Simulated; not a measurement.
**CH3FO2Si: one molecule under many settings**

Aim: run CH3FO2Si under a spread of inputs, and see what each costs and gives.

The runs use an electronic-structure code, Gaussian basis; the settings change from run to run.

### 1 The relaxed structure

An earlier PBE0-D4 in a triple-zeta def2 set relaxation fixed the geometry.

SMILES `O=CO[SiH2]F`, 8 atoms, charge 0, spin multiplicity 1.

Atoms are counted from 1 here; the program's logs count them from 0.

Bond lengths: O1–C2 1.193 Å, C2–O3 1.341 Å, C2–H6 1.099 Å, O3–Si4 1.674 Å, Si4–F5 1.586 Å, Si4–H7 1.473 Å, Si4–H8 1.473 Å. Angles: O1–C2–O3 124.5°, O1–C2–H6 124.7°, O3–C2–H6 110.8°, C2–O3–Si4 121.0°, O3–Si4–F5 109.4°, O3–Si4–H7 111.0°, O3–Si4–H8 103.9°, F5–Si4–H7 109.6°, F5–Si4–H8 108.5°, H7–Si4–H8 114.2°.

Coordinates:

```mol
CH3FO2Si
  3D, bonds by distance, orders not assigned

  8  7  0  0  0  0  0  0  0  0999 V2000
   -0.2382    0.1928    1.8775 O   0  0
   -0.6118    0.9137    1.0031 C   0  0
   -0.4037    0.6945   -0.3031 O   0  0
    0.4842   -0.6257   -0.8242 Si  0  0
   -0.3514   -1.9523   -0.5835 F   0  0
   -1.1721    1.8461    1.1577 H   0  0
    1.7678   -0.7132   -0.1077 H   0  0
    0.6173   -0.4129   -2.2756 H   0  0
  1  2  8  0
  2  3  8  0
  3  4  8  0
  4  5  8  0
  2  6  8  0
  4  7  8  0
  4  8  8  0
M  END
```

### 2 PBE/cc-pVDZ

Options: unrestricted orbitals, coordinates scaled by 0.92, density fitting with def2-universal-jkfit, D3(BJ) with three-body dispersion, relativity set to none.

The input, in.yaml:

```yaml
crystal:
  periodic: [false, false, false]
  atoms:
    - {symbol: O, position_ang: [-0.219188, 0.177351, 1.727305]}
    - {symbol: C, position_ang: [-0.562901, 0.840575, 0.922887]}
    - {symbol: O, position_ang: [-0.371393, 0.638903, -0.278812]}
    - {symbol: Si, position_ang: [0.445453, -0.575686, -0.758268]}
    - {symbol: F, position_ang: [-0.323305, -1.796096, -0.536821]}
    - {symbol: H, position_ang: [-1.078359, 1.698454, 1.065095]}
    - {symbol: H, position_ang: [1.626422, -0.656178, -0.099127]}
    - {symbol: H, position_ang: [0.567913, -0.379857, -2.093596]}
basis:
  gaussian: {orbitals: cc-pVDZ, fitting: {mean_field: def2-universal-jkfit}}
magnetization: {spin_polarized: true, initial_magnetization: 0}
hamiltonian: {xc: {name: PBE}, dispersion: d3bjatm, pseudopotentials: {relativity: none}}
output: {forces: true}
```

Launch:

```bash
> dft run in.yaml --threads 2 --pin off --events-out ev --progress --plain --max-ram 4352MiB
```

Standard output:

```text
Functional definition: PBE
  name "PBE"
  cite "Perdew, Burke & Ernzerhof, Phys. Rev. Lett. 77, 3865 (1996) doi:10.1103/PhysRevLett.77.3865"
  parent pbe
  parameter kappa = 0.804
  parameter beta = 0.06672455060314922
  exchange = pbe_x(kappa = kappa, mu = beta*pi^2/3)
  correlation = pbe_c(beta = beta)
488 factors; integrals over basis functions are off by at most 2.6e-1 eV
mean field evaluation 1: about -15754.6228 eV, gradient 4.4e1 eV
mean field evaluation 2: about -15743.6475 eV, gradient 7.2e1 eV
mean field evaluation 4: about -15761.1516 eV, gradient 6.8e0 eV
mean field evaluation 8: about -15761.3050 eV, gradient 8.4e-2 eV
mean field -15761.30506209 eV, -579.2172776355 hartree, gradient 2.1e-5 eV, S^2 0.000000; 0 other end points of the search recorded, 0 dependent functions left out
the calculation of the forces begins
reference -15761.30509183 eV, -579.2172787285 hartree; 24, 24 occupied and 65, 65 virtual orbitals, 488 factors
Total energy: -15761.45271731 eV, -579.2227038648 hartree
Atom 0 at    -0.219188     0.177351     1.727305 Å, force     4.677033    -9.159310    11.720196 eV/Å
Atom 1 at    -0.562901     0.840575     0.922887 Å, force    -3.730675     6.686042    -3.609286 eV/Å
Atom 2 at    -0.371393     0.638903    -0.278812 Å, force    -2.584418     4.628310    -6.020816 eV/Å
Atom 3 at     0.445453    -0.575686    -0.758268 Å, force     6.022020     2.138279    -2.631305 eV/Å
Atom 4 at    -0.323305    -1.796096    -0.536821 Å, force    -5.395766    -8.798961     1.534639 eV/Å
Atom 5 at    -1.078359     1.698454     1.065095 Å, force    -2.506516     4.181880     0.825178 eV/Å
Atom 6 at     1.626422    -0.656178    -0.099127 Å, force     3.093868    -0.168473     1.618867 eV/Å
Atom 7 at     0.567913    -0.379857    -2.093596 Å, force     0.424455     0.492232    -3.437473 eV/Å
Dipole moment:     0.019311     0.257126    -0.226289 e Å
```

Run time: 1.5 s. Hardware: 2 threads of Arm Neoverse V2, shared host.

Largest force 15.593 eV/Å, dipole 1.65 D, ⟨S²⟩ 0.000.

### 3 RPBE/aug-cc-pVTZ

Set apart from the defaults: atoms shaken by 0.08 Å, high accuracy.

The input, in.yaml:

```yaml
crystal:
  periodic: [false, false, false]
  atoms:
    - {symbol: O, position_ang: [-0.328712, 0.202312, 1.920436]}
    - {symbol: C, position_ang: [-0.532425, 0.918723, 1.026661]}
    - {symbol: O, position_ang: [-0.400892, 0.814405, -0.335195]}
    - {symbol: Si, position_ang: [0.638205, -0.691853, -0.865832]}
    - {symbol: F, position_ang: [-0.380693, -1.967117, -0.575772]}
    - {symbol: H, position_ang: [-1.304533, 1.893600, 1.227366]}
    - {symbol: H, position_ang: [1.712263, -0.632302, -0.212562]}
    - {symbol: H, position_ang: [0.715851, -0.359050, -2.267126]}
basis:
  gaussian: {orbitals: aug-cc-pVTZ}
hamiltonian: {xc: {name: RPBE}}
accuracy: high
output: {forces: true}
```

Same command.

Standard output, shortened:

```text
Functional definition: RPBE
  name "RPBE"
  cite "Hammer, Hansen & Nørskov, Phys. Rev. B 59, 7413 (1999) doi:10.1103/PhysRevB.59.7413"
  cite "Perdew, Burke & Ernzerhof, Phys. Rev. Lett. 77, 3865 (1996) doi:10.1103/PhysRevLett.77.3865"
[...]
4752 factors; integrals over basis functions are off by at most 3.4e-9 eV
[...]
mean field -15777.65771059 eV, -579.8182263837 hartree, gradient 7.5e-8 eV, S^2 0.000000; 0 other end points of the search recorded, 0 dependent functions left out
[...]
reference -15777.65771674 eV, -579.8182266097 hartree; 24, 24 occupied and 279, 279 virtual orbitals, 4752 factors
Total energy: -15777.65771674 eV, -579.8182266097 hartree
Atom 0 at    -0.328712     0.202312     1.920436 Å, force     1.936755    -3.084183     2.580193 eV/Å
Atom 1 at    -0.532425     0.918723     1.026661 Å, force    -4.634311     5.129581    -2.812768 eV/Å
Atom 2 at    -0.400892     0.814405    -0.335195 Å, force     2.040163    -2.086006     0.397389 eV/Å
Atom 3 at     0.638205    -0.691853    -0.865832 Å, force    -8.320702     1.345905    -1.989035 eV/Å
Atom 4 at    -0.380693    -1.967117    -0.575772 Å, force     1.079541     0.580324    -0.282835 eV/Å
Atom 5 at    -1.304533     1.893600     1.227366 Å, force     1.943077    -1.550238    -0.607500 eV/Å
Atom 6 at     1.712263    -0.632302    -0.212562 Å, force     5.807137    -0.156702     3.623521 eV/Å
Atom 7 at     0.715851    -0.359050    -2.267126 Å, force     0.148339    -0.178682    -0.908964 eV/Å
Dipole moment:     0.428618     0.023616    -0.427176 e Å
```

Run time: 39 s. Hardware: 2 threads of Arm Neoverse V2, shared host; peak memory 2.7 GiB.

Largest force 8.660 eV/Å, dipole 2.91 D.

### 4 wB97X-V/cc-pVTZ-DK

This run has charge +1, multiplicity 2, restricted open-shell orbitals.

The input, in.yaml:

```yaml
crystal:
  periodic: [false, false, false]
  atoms:
    - {symbol: O, position_ang: [-0.238248, 0.192772, 1.877505]}
    - {symbol: C, position_ang: [-0.611849, 0.913668, 1.003139]}
    - {symbol: O, position_ang: [-0.403688, 0.694460, -0.303056]}
    - {symbol: Si, position_ang: [0.484188, -0.625745, -0.824204]}
    - {symbol: F, position_ang: [-0.351419, -1.952278, -0.583502]}
    - {symbol: H, position_ang: [-1.172130, 1.846146, 1.157712]}
    - {symbol: H, position_ang: [1.767850, -0.713236, -0.107747]}
    - {symbol: H, position_ang: [0.617297, -0.412888, -2.275647]}
basis:
  gaussian: {orbitals: cc-pVTZ-DK}
total_charge: 1
magnetization: {spin_polarized: false, initial_magnetization: 1}
hamiltonian: {xc: {name: wB97X-V}}
output: {forces: true}
```

Launched as before.

Standard output, shortened:

```text
Functional definition: wB97X-V
  name "wB97X-V"
  cite "Mardirossian & Head-Gordon, Phys. Chem. Chem. Phys. 16, 9904 (2014) doi:10.1039/C3CP54374A"
  cite "Becke, J. Chem. Phys. 107, 8554 (1997) doi:10.1063/1.475007"
  cite "Vydrov & Van Voorhis, J. Chem. Phys. 133, 244103 (2010) doi:10.1063/1.3521275"
[...]
      + integral(e_c_pw_opposite_spin*poly(b97_u_opposite, cos0, cos1)) + vv10(b, c)
1110 factors; their error is unknown
235 factors; integrals over basis functions are off by at most 1.2e-5 eV
[...]
mean field -15787.46403548 eV, -580.1786021763 hartree, gradient 1.4e-5 eV, S^2 0.750000; 6 other end points of the search recorded, 0 dependent functions left out
[...]
reference -15787.46403384 eV, -580.1786021163 hartree; 24, 23 occupied and 172, 173 virtual orbitals, 1110 factors
Total energy: -15787.46403384 eV, -580.1786021163 hartree
Relativity: scalar
Atom 0 at    -0.238248     0.192772     1.877505 Å, force     0.781900    -1.611465     2.379938 eV/Å
Atom 1 at    -0.611849     0.913668     1.003139 Å, force    -0.744470     1.741536    -5.455774 eV/Å
Atom 2 at    -0.403688     0.694460    -0.303056 Å, force    -1.153800     1.348152     3.617354 eV/Å
Atom 3 at     0.484188    -0.625745    -0.824204 Å, force     1.799381    -2.416227    -2.360645 eV/Å
Atom 4 at    -0.351419    -1.952278    -0.583502 Å, force    -0.214340     0.335479     0.439895 eV/Å
Atom 5 at    -1.172130     1.846146     1.157712 Å, force    -0.130409     0.126173     0.796055 eV/Å
Atom 6 at     1.767850    -0.713236    -0.107747 Å, force    -0.202186     0.251096     0.393912 eV/Å
Atom 7 at     0.617297    -0.412888    -2.275647 Å, force    -0.136075     0.225257     0.189266 eV/Å
Dipole moment:    -0.112183     1.004485     0.563220 e Å
```

Run time: 27 s. Hardware: 2 threads of Arm Neoverse V2, shared host; peak memory 0.79 GiB.

Largest force 5.775 eV/Å.

### 5 wB97M-V/cc-pVTZ-DK

This run has multiplicity 3, atoms shaken by 0.15 Å.

The input, in.yaml:

```yaml
crystal:
  periodic: [false, false, false]
  atoms:
    - {symbol: O, position_ang: [-0.126902, 0.001619, 2.084527]}
    - {symbol: C, position_ang: [-0.553605, 1.050039, 0.826268]}
    - {symbol: O, position_ang: [-0.419255, 0.815276, -0.468125]}
    - {symbol: Si, position_ang: [0.706415, -0.632621, -0.818250]}
    - {symbol: F, position_ang: [-0.546219, -1.880567, -0.757183]}
    - {symbol: H, position_ang: [-1.357849, 1.646110, 0.944338]}
    - {symbol: H, position_ang: [1.705185, -0.725641, -0.316172]}
    - {symbol: H, position_ang: [0.668479, -0.605015, -2.086425]}
basis:
  gaussian: {orbitals: cc-pVTZ-DK}
magnetization: {spin_polarized: true, initial_magnetization: 2}
hamiltonian: {xc: {name: wB97M-V}}
```

The command is unchanged.

Standard output, shortened:

```text
Functional definition: wB97M-V
  name "wB97M-V"
  cite "Mardirossian & Head-Gordon, J. Chem. Phys. 144, 214110 (2016) doi:10.1063/1.4952647"
  cite "Becke, J. Chem. Phys. 107, 8554 (1997) doi:10.1063/1.475007"
  cite "Vydrov & Van Voorhis, J. Chem. Phys. 133, 244103 (2010) doi:10.1063/1.3521275"
  # Of w^i u^j: cxij and so on, Table III.
[...]
  gx(w, u) = 1 - cx + cx01*u + cx10*w
  gss(w, u) = css00 + css04*u^4 + css10*w + css20*w^2 + css43*w^4*u^3
  gos(w, u) = cos00 + cos10*w + (cos20 + cos21*u)*w^2 + (cos60 + cos61*u)*w^6
[...]
      + integral(e_c_pw_mod_opposite_spin*gos(b97_w_opposite, b97_u_opposite)) + vv10(b, c)
1110 factors; their error is unknown
235 factors; integrals over basis functions are off by at most 6.7e-6 eV
[...]
mean field -15790.16489642 eV, -580.2778569852 hartree, gradient 1.6e-6 eV, S^2 2.006302; 2 other end points of the search recorded, 0 dependent functions left out
reference -15790.16493682 eV, -580.2778584699 hartree; 25, 23 occupied and 171, 173 virtual orbitals, 1110 factors
Total energy: -15790.16493682 eV, -580.2778584699 hartree
Relativity: scalar
```

It took 92 s on 2 threads of Arm Neoverse V2, shared host; peak memory 0.95 GiB.

⟨S²⟩ 2.006.

[end of part 1 of 2]
